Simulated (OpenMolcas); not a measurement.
# Pd⁵⁺ among point charges: CASSCF and CASPT2 levels and susceptibility

Aim: the splitting of the states of Pd⁵⁺ in the field of 2 point charges, its lowest levels with spin-orbit coupling and its magnetic susceptibility.

Program: OpenMolcas 26.06. Level of theory: state-averaged CASSCF and CASPT2, spin-orbit coupling by RASSI with atomic mean-field integrals. These are calculated values, not measurements, unless marked.

**1. The atom as given**

```
Species                           : Pd⁵⁺ (palladium, Z = 46, 41 electrons)
Basis                             : ANO-RCC-VDZP [6s5p3d1f], 43 functions
Scalar Hamiltonian                : DKH2, point nucleus
Inactive shells                   : 1s 2s 2p 3s 3p 3d 4s 4p
Active space                      : 5 electrons in 5 orbitals (4d)
Some configurations of this space : 4d⁵
Orbitals                          : optimised for each spin and parity, averaged over all roots
```

Outer shells as boxes (Hund's rule):

4d5
```
4d [↑ ][↑ ][↑ ][↑ ][↑ ]
```

The ion sits among 2 point charges of -3 e arranged as a linear pair (D∞h), 2.33 Å from the ion.

Each step is its own input file, run in one work folder so that later steps find the files of earlier ones. Labels, J, g values, rates, χT and fits are worked out afterwards by a script from the matrices that RASSI stores. The input lists half of the charges; inversion (Group=XYZ) makes the rest.

**2. GATEWAY and SEWARD: basis and integrals**

File a.inp:

```
&GATEWAY
Coord
1

Pd 0.0 0.0 0.0
Basis=ANO-RCC-VDZP
Group=XYZ
NoMove
AngMom=0.0 0.0 0.0
AMFI
XField
1 Angstrom 0
0.000000 0.000000 2.330000 -3.000000
&SEWARD
```

On the command line:

```
> OMP_NUM_THREADS=1 MOLCAS_MEM=1689 MOLCAS_PROJECT=a pymolcas a.inp > a.log
```

Standard output:

```text
Basis set label: PD.ANO-RCC...6S5P3D1F.

      Electronic valence basis set:
      ------------------
      Associated Effective Charge  46.000000 au
      Associated Actual Charge     46.000000 au
      Nuclear Model: Point charge

      Shell  nPrim  nBasis  Cartesian Spherical Contaminant
         s      21       6        X
         p      18       5        X
         d      13       3                 X
         f       6       1                 X
                  Relativistic Douglas-Kroll-Hess integrals:
                    - DKH order of Hamiltonian: 2
                    - DKH order of Properties : 0
                  Atomic mean-field integrals
```

**3. CASSCF: sextets of even parity, 1 root**

File a.inp:

```
&RASSCF
FileOrb=start.orb
Symmetry=1
Spin=6
nActEl=5 0 0
Inactive=9 9
Ras2=5 0
CIRoot=1 1 1
SDav=1
CIMx=300
Iter=120 100
PrWF=0.3
OrbListing=Nothing
MaxOrb=0
>>> COPY $Project.JobIph JOB001
```

start.orb holds the contracted functions of the basis, ordered by shell, or the orbitals of the step before.

Standard output:

```text
Wave function specifications:
      -----------------------------

      Number of closed shell electrons          36
      Number of electrons in active shells       5
      Max number of holes in RAS1 space          0
      Max nr of electrons in RAS3 space          0
      Number of inactive orbitals               18
      Number of active orbitals                  5
      Number of secondary orbitals              20
      Spin quantum number                      2.5
      State symmetry                             1
Orbital specifications:
      -----------------------

      Symmetry species                           1   2
                                                ag  au
      Frozen orbitals                            0   0
      Inactive orbitals                          9   9
      Active orbitals                            5   0
      RAS1 orbitals                              0   0
      RAS2 orbitals                              5   0
      RAS3 orbitals                              0   0
      Secondary orbitals                         7  13
      Deleted orbitals                           0   0
      Number of basis functions                 21  22
      Number of CSFs                             1
      Number of root(s) required                 1
      Iter CI   SX   CI       RASSCF       Energy    max ROT     max BLB   max BLB  Level Ln srch  Step   QN
          iter iter root      energy       change     param      element    value   shift minimum  type update
 Nr of preliminary CI iterations:   1
      Total energies have been shifted. Add                -5000.00 au
        1   1    8    1   -41.61697305    0.00E+00   2.56E-01*   9  12 2  7.99E-01*  0.00   0.00    SX    NO
        2   1    8    1   -42.71073844   -1.09E+00*  4.49E-02    8  14 2  1.82E-01*  0.00   0.00    SX    NO
        3   1    7    1   -42.74113735   -3.04E-02*  2.09E-03    7  13 2  2.52E-02*  0.00   0.00    SX    NO
        4   1    6    1   -42.74137880   -2.41E-04*  1.08E-03   10  17 1  1.78E-03*  0.00   0.00    SX    NO
        5   1    6    1   -42.74138697   -8.17E-06*  1.91E-04    7  13 2  8.77E-04*  0.00   0.79    QN   YES
        6   1    4    1   -42.74138768   -7.13E-07*  4.32E-06    7  10 2 -3.49E-05   0.00   1.01    QN   YES
        7   1    3    1   -42.74138768   -5.30E-10  -3.47E-07    7  10 2 -2.42E-06   0.00   1.06    QN   YES
      Convergence after  7 iterations
        8   1    3    1   -42.74138768   -5.46E-12  -3.47E-07    9  12 2  2.24E-07   0.00   1.06    QN   YES
      Natural orbitals and occupation numbers for root  1
      sym 1:   1.000000   1.000000   1.000000   1.000000   1.000000
::    RASSCF root number  1 Total energy:  -5042.74138768
```

**4. Reference wave functions, quartets of even parity, 24 roots**

File a.inp:

```
&RASSCF
FileOrb=start.orb
Symmetry=1
Spin=4
nActEl=5 0 0
Inactive=9 9
Ras2=5 0
CIRoot=24 24 1
SDav=24
CIMx=300
Iter=120 100
PrWF=0.3
OrbListing=Nothing
MaxOrb=0
>>> COPY $Project.JobIph JOB002
```

Standard output, cut to the lines that bear on the results:

```text
[...]
      Number of active orbitals                  5
[...]
      Spin quantum number                      1.5
[...]
      Active orbitals                            5   0
[...]
      Number of CSFs                            24
      Number of root(s) required                24
[...]
      Convergence after  7 iterations
[...]
      Natural orbitals and occupation numbers for root  1
      sym 1:   1.722914   1.000000   0.277086   1.000000   1.000000
      Natural orbitals and occupation numbers for root  2
      sym 1:   1.722914   1.000000   1.000000   1.000000   0.277086
      Natural orbitals and occupation numbers for root  3
      sym 1:   1.333066   0.666934   1.000000   0.666934   1.333066
::    RASSCF root number  1 Total energy:  -5042.61422964
::    RASSCF root number  2 Total energy:  -5042.61422964
::    RASSCF root number  3 Total energy:  -5042.60813567
[...]
::    RASSCF root number 21 Total energy:  -5042.47520080
::    RASSCF root number 22 Total energy:  -5042.47520080
::    RASSCF root number 23 Total energy:  -5042.45299341
::    RASSCF root number 24 Total energy:  -5042.45299341
```

**5. CASSCF: doublets of even parity, 75 roots**

File a.inp:

```
&RASSCF
FileOrb=start.orb
Symmetry=1
Spin=2
nActEl=5 0 0
Inactive=9 9
Ras2=5 0
CIRoot=75 75 1
SDav=75
CIMx=300
Iter=120 100
PrWF=0.3
OrbListing=Nothing
MaxOrb=0
>>> COPY $Project.JobIph JOB003
```

On the command line:

```
> OMP_NUM_THREADS=1 MOLCAS_MEM=1689 MOLCAS_PROJECT=a pymolcas a.inp > a.log
```

Standard output, cut to the lines that bear on the results:

```text
[...]
      Number of active orbitals                  5
[...]
      Spin quantum number                      0.5
[...]
      Active orbitals                            5   0
[...]
      Number of CSFs                            75
      Number of root(s) required                75
[...]
      Convergence after  6 iterations
[...]
      Natural orbitals and occupation numbers for root  1
      sym 1:   1.276106   1.000000   1.276106   1.000000   0.447789
      Natural orbitals and occupation numbers for root  2
      sym 1:   1.276106   1.000000   1.276106   1.000000   0.447789
      Natural orbitals and occupation numbers for root  3
      sym 1:   1.282670   0.811187   1.282670   0.811187   0.812284
::    RASSCF root number  1 Total energy:  -5042.54017512
::    RASSCF root number  2 Total energy:  -5042.54017512
::    RASSCF root number  3 Total energy:  -5042.53908950
[...]
::    RASSCF root number 27 Total energy:  -5042.50615934
::    RASSCF root number 28 Total energy:  -5042.50381337
::    RASSCF root number 29 Total energy:  -5042.50381337
::    RASSCF root number 30 Total energy:  -5042.49217338
```

**6. State interaction with spin-orbit coupling**

File a.inp:

```
&RASSI
NrOfJobIphs=3 1 24 75
1
1 2 3 4 5 6 7 8 9 10 11 12 13 14 15 16 17 18 19 20 21 22 23 24
1 2 3 4 5 6 7 8 9 10 11 12 13 14 15 16 17 18 19 20 21 22 23 24 25 26 27
28 29 30 31 32 33 34 35 36 37 38 39 40 41 42 43 44 45 46 47 48 49 50 51
52 53 54 55 56 57 58 59 60 61 62 63 64 65 66 67 68 69 70 71 72 73 74 75
IphNames
JOB001
JOB002
JOB003
EJob
SpinOrbit
DIPRint=1.0
SOCoupling=1000.0
Subsets=2
Property=9
'ANGMOM' 1 'ANGMOM' 2 'ANGMOM' 3 'MLTPL  1' 1 'MLTPL  1' 2 'MLTPL  1' 3
'AMFI' 1 'AMFI' 2 'AMFI' 3
SOProperty=3
'ANGMOM' 1 'ANGMOM' 2 'ANGMOM' 3
```

On the command line:

```
> OMP_NUM_THREADS=1 MOLCAS_MEM=1689 MOLCAS_PROJECT=a pymolcas a.inp > a.log
```

Standard output:

```text
SPIN-FREE ENERGIES:
  (Shifted by EMIN (a.u.) =      -5042.7413876805)

 SF State       Relative EMIN(au)   Rel lowest level(eV)    D:o, cm**(-1)      L_eff

     1             0.0000000000        0.0000000000              0.0000         0.0
     2             0.1271580393        3.4601465218          27907.9638         3.6
     3             0.1271580393        3.4601465218          27907.9638         3.6
     4             0.1332520142        3.6259720256          29245.4367         3.9
     5             0.1332520142        3.6259720256          29245.4367         3.9
     6             0.1433770613        3.9014885947          31467.6277         3.4
     7             0.1433770613        3.9014885947          31467.6277         3.4
     8             0.1447531697        3.9389344117          31769.6486         2.4
     9             0.1447531697        3.9389344117          31769.6486         2.4
    10             0.1492409009        4.0610517991          32754.5917         4.0
    11             0.1492409009        4.0610517991          32754.5917         4.0
    12             0.1512036728        4.1144615434          33185.3704         4.0
    13             0.1713212729        4.6618893279          37600.6732         2.7
    14             0.1713212729        4.6618893279          37600.6732         2.7
    15             0.1747949426        4.7564126966          38363.0556         1.0
    16             0.1834388149        4.9916244445          40260.1663         2.0
    26             0.2012125641        5.4752728001          44161.0533         5.5
    27             0.2012125641        5.4752728001          44161.0533         5.5
    28             0.2022981841        5.5048140247          44399.3194         5.8
    29             0.2027152080        5.5161618238          44490.8456         5.7
    30             0.2027152080        5.5161618238          44490.8456         5.7
    31             0.2054649664        5.5909865618          45094.3478         5.9
    32             0.2054649664        5.5909865618          45094.3478         5.9
    33             0.2056614268        5.5963325216          45137.4658         5.8
    34             0.2056614268        5.5963325216          45137.4658         5.8
    35             0.2072398647        5.6392840029          45483.8929         5.9
    36             0.2072398647        5.6392840029          45483.8929         5.9
    17             0.2080512096        5.6613618241          45661.9625         1.8
    18             0.2080512096        5.6613618241          45661.9625         1.8
    37             0.2154870806        5.8637021825          47293.9476         6.0
    38             0.2154870806        5.8637021825          47293.9476         6.0
    39             0.2205687969        6.0019827261          48409.2554         3.6
    40             0.2205687969        6.0019827261          48409.2554         3.6
    41             0.2222050098        6.0465063486          48768.3626         3.6
    42             0.2249606384        6.1214908224          49373.1532         3.6
    43             0.2249606384        6.1214908224          49373.1532         3.6
    44             0.2271718431        6.1816607677          49858.4565         3.5
    45             0.2271718431        6.1816607677          49858.4565         3.5
    46             0.2304896522        6.2719429519          50586.6315         3.1
    47             0.2304896522        6.2719429519          50586.6315         3.1
Eigenvalues of complex Hamiltonian:
   -----------------------------------
  (Shifted by EMIN (a.u.) =      -5042.7413876805)

 SO State       Relative EMIN(au)   Rel lowest level(eV)    D:o, cm**(-1)     J-value

     1            -0.0026313828        0.0000000000              0.0000         1.2
     2            -0.0026313828        0.0000000000              0.0000         1.2
     3            -0.0025132790        0.0032137669             25.9208         2.1
     4            -0.0025132790        0.0032137669             25.9208         2.1
     5            -0.0024560537        0.0047709473             38.4803         2.5
     6            -0.0024560537        0.0047709473             38.4803         2.5
     7             0.1163258167        3.2369903022          26108.0875         2.2
     8             0.1163258167        3.2369903022          26108.0875         2.2
     9             0.1172398164        3.2618615003          26308.6872         2.6
    10             0.1172398164        3.2618615003          26308.6872         2.6
    11             0.1222822384        3.3990727939          27415.3710         2.5
    12             0.1222822384        3.3990727939          27415.3710         2.5
    13             0.1276643492        3.5455274881          28596.6077         2.7
    14             0.1276643492        3.5455274881          28596.6077         2.7
    15             0.1294865882        3.5951131376          28996.5430         3.1
    16             0.1294865882        3.5951131376          28996.5430         3.1
    17             0.1301964069        3.6144282903          29152.3302         3.5
    18             0.1301964069        3.6144282903          29152.3302         3.5
    19             0.1316594178        3.6542388437          29473.4240         2.8
    20             0.1316594178        3.6542388437          29473.4240         2.8
    21             0.1332082200        3.6963838982          29813.3467         4.0
    22             0.1332082200        3.6963838982          29813.3467         4.0
    23             0.1346178275        3.7347412738          30122.7198         3.4
    24             0.1346178275        3.7347412738          30122.7198         3.4
    25             0.1386137120        3.8434748297          30999.7151         2.9
    26             0.1386137120        3.8434748297          30999.7151         2.9
    27             0.1394058788        3.8650307855          31173.5756         4.0
    28             0.1394058788        3.8650307855          31173.5756         4.0
    29             0.1396416845        3.8714473866          31225.3290         3.1
    30             0.1396416845        3.8714473866          31225.3290         3.1
    31             0.1409695571        3.9075806418          31516.7634         3.9
    32             0.1409695571        3.9075806418          31516.7634         3.9
    33             0.1436011070        3.9791887624          32094.3218         3.5
    34             0.1436011070        3.9791887624          32094.3218         3.5
    35             0.1455238902        4.0315103580          32516.3239         3.4
    36             0.1455238902        4.0315103580          32516.3239         3.4
    37             0.1459438374        4.0429377042          32608.4917         2.5
    38             0.1459438374        4.0429377042          32608.4917         2.5
    39             0.1467408717        4.0646261110          32783.4205         1.9
    40             0.1467408717        4.0646261110          32783.4205         1.9
    41             0.1477123613        4.0910616898          32996.6378         2.7
Weights of the five most important spin-orbit-free states for each spin-orbit state.

 SO State  Total energy (au)           Spin-free states, spin, and weights
 -------------------------------------------------------------------------------------------------------
    1        -0.002631       1 2.5  0.9833    8 1.5  0.0048    9 1.5  0.0048   17 1.5  0.0022   18 1.5  0.0022
    2        -0.002631       1 2.5  0.9833    8 1.5  0.0048    9 1.5  0.0048   17 1.5  0.0022   18 1.5  0.0022
    3        -0.002513       1 2.5  0.9851   15 1.5  0.0054    9 1.5  0.0025    8 1.5  0.0025   18 1.5  0.0015
    4        -0.002513       1 2.5  0.9851   15 1.5  0.0054    8 1.5  0.0025    9 1.5  0.0025   17 1.5  0.0015
    5        -0.002456       1 2.5  0.9860   15 1.5  0.0081    9 1.5  0.0014    8 1.5  0.0014   18 1.5  0.0012
    6        -0.002456       1 2.5  0.9860   15 1.5  0.0081    8 1.5  0.0014    9 1.5  0.0014   17 1.5  0.0012
    7         0.116326       2 1.5  0.3030    3 1.5  0.3030    8 1.5  0.0661    9 1.5  0.0661    5 1.5  0.0538
    8         0.116326       2 1.5  0.3030    3 1.5  0.3030    8 1.5  0.0661    9 1.5  0.0661    5 1.5  0.0538
    9         0.117240       2 1.5  0.4394    3 1.5  0.4394    4 1.5  0.0470    5 1.5  0.0470   50 0.5  0.0048
   10         0.117240       2 1.5  0.4394    3 1.5  0.4394    4 1.5  0.0470    5 1.5  0.0470   50 0.5  0.0048
   11         0.122282       3 1.5  0.3486    2 1.5  0.3486    5 1.5  0.0607    4 1.5  0.0607    8 1.5  0.0487
   12         0.122282       3 1.5  0.3486    2 1.5  0.3486    5 1.5  0.0607    4 1.5  0.0607    8 1.5  0.0487
```

These steps took 17 s in all on 1 thread of Intel Xeon 6975P-C (Granite Rapids), shared host.

Spin-free states, with their symmetry labels:

```csv
state,degeneracy,E (cm-1),free-ion L (%)
6Sigma,1,0,S (100)
4Delta,2,27908,G (66)
4Phi,2,29245,G (87)
4Pi,2,31468,G (63)
4Pi,2,31770,P (42)
4Gamma,2,32755,G (100)
4Sigma,1,33185,G (100)
4Delta,2,37601,D (68)
4Sigma,1,38363,P (100)
4Sigma,1,40260,D (100)
2Gamma,2,44161,I (65)
2Sigma,1,44399,I (89)
2Pi,2,44491,I (87)
2Delta,2,45094,I (93)
2Phi,2,45137,I (84)
2H,2,45484,I (88)
4Pi,2,45662,P (48)
2I,2,47294,I (100)
2Delta,2,48409,D (31)
2Sigma,1,48768,F (74)
2Pi,2,49373,F (56)
2Phi,2,49858,F (80)
2Pi,2,50587,D (56)
2Sigma,1,51019,D (70)
```

With spin-orbit coupling:

```csv
E (cm-1),Degeneracy,2S+1,g
0.0,2,6,0.00 0.00 9.98
25.9,2,6,0.00 0.00 5.99
38.5,2,6,2.00 5.99 5.99
26108,2,4,0.00 0.00 6.20
26309,2,4,0.00 0.00 9.77
27415,2,4,0.00 0.00 2.08
28597,2,4,0.00 0.00 11.93
28997,2,4,0.01 0.01 1.78
29152,2,4,0.00 0.00 8.16
29473,2,4,0.00 0.00 5.06
29813,2,4,0.00 0.00 6.68
30123,2,4,0.00 0.00 0.45
31000,2,4,0.00 0.00 3.72
31174,2,4,0.00 0.00 3.80
31225,2,4,0.00 0.00 7.80
31517,2,4,0.21 1.68 1.68
32094,2,4,0.79 0.79 2.31
32516,2,4,1.51 1.82 1.82
32608,2,4,0.00 0.00 2.25
32783,2,4,0.00 0.00 13.95
32997,2,4,0.00 0.00 6.10
33036,2,4,0.00 0.00 10.02
33128,2,4,1.86 2.46 2.46
33286,2,4,0.00 0.00 5.88
```

The table of states holds 24 of 58 computed; the rest, higher up, is left out. Principal g values are given for doublets only; a zero marks a field direction without first-order Zeeman splitting.

Powder χT (cm³ K/mol): 3.25 at 2 K, 3.45 at 5 K, 3.74 at 10 K, 4.08 at 20 K, 4.30 at 50 K, 4.35 at 100 K, 4.35 at 150 K, 4.36 at 200 K, 4.36 at 250 K, 4.36 at 300 K.

Orbitals of the lowest block (energies include the constant potential of the surroundings):

```csv
shell,space,energy (hartree),mean occupation,⟨r²⟩ (bohr²)
1s,inactive,-900.5993,2.000,0.00133
2s,inactive,-135.9417,2.000,0.0224
2p,inactive,-121.8744,6.000,0.0177
3s,inactive,-27.1122,2.000,0.163
3p,inactive,-22.3563,6.000,0.165
3d,inactive,-14.7769,10.000,0.151
4s,inactive,-5.2813,2.000,1.02
4p,inactive,-3.7756,6.000,1.15
4d,RAS2,,5.000,1.69
```

(Continued in part 2 of 2.)
